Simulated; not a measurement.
## BiBrO under changes of volume

One of the cells (20.644 Å³/atom); the others are scaled copies at fixed shape and fractional positions:

```
Bi Br O
1.0
     3.91600    0.00000    0.00000
     0.00000    3.91600    0.00000
     0.00000    0.00000    8.07700
Bi Br O
2 2 2
Direct
  0.50000 0.00000 0.84600
  0.00000 0.50000 0.15400
  0.50000 0.00000 0.34700
  0.00000 0.50000 0.65300
  0.50000 0.50000 0.00000
  0.00000 0.00000 0.00000
```

| Property | Result |
| --- | --- |
| Program | unnamed code |
| Functional | PBE |
| Potentials or basis | built-in PAW |
| Cutoff | 420 eV (not typed: the program's choice for these potentials) |
| k mesh | 7 × 7 × 4 |
| Occupations | fermi-dirac, width 0.05 eV |
| Spin | no spin polarisation |

```csv
volume (Å³/atom),energy over the lowest point (meV/atom),pressure (GPa),gap on the mesh (eV),largest force (eV/Å)
19.405,66.80,10.8,2.18,1.213
19.818,42.25,8.3,2.19,0.924
20.231,?,?,?,?
20.644,11.06,4.0,2.18,0.409
21.056,3.29,2.1,2.17,0.179
21.469,0.00,0.5,2.16,0.147
21.882,0.80,-1.0,2.14,0.230
```

**Question.** What does the run at 20.231 Å³/atom give?

**Answer.** Energy over the lowest point 23.86 meV/atom; pressure 6.0 GPa; gap on the mesh 2.18 eV; largest force 0.656 eV/Å.

Worked out: A Birch-Murnaghan fit of order 3 (a polynomial in V^(-2/3)) to the other rows has its minimum at 21.59 Å³/atom with B0 = V·E''(V) = 80 GPa and B' = 4.4 at fixed shape and positions, which overstates the stiffness. It gives 23.87 meV/atom at 20.231 Å³/atom, against the run's 23.86, and -dE/dV = 6.0 GPa, against 6.0. 

Energies are extrapolated to zero smearing.

Caveats: odd divisions of the mesh miss points on the zone boundary, where band edges often lie, so the gap on the mesh can be too wide; spin-orbit coupling is left out, which as a rule narrows the gap of such compounds by several tenths of an eV; forces of over 1 eV/Å show positions far from the minimum, so gaps and moduli don't describe the material at rest (some runs).

A mesh can miss the band edges.

Cost: 7 timed runs behind this (PBE single point; inputs of 6 atoms) took 3.1 to 5.4 s of wall time each (median 3.7 s), on 2 threads of Arm Neoverse V2. Launch command: `dft run input.yaml --threads 2 --pin off --max-ram 5120MiB --backend cpu --events-out ev --progress --plain --runs-dir out`. The hosts were shared with other jobs. The program was a development build.
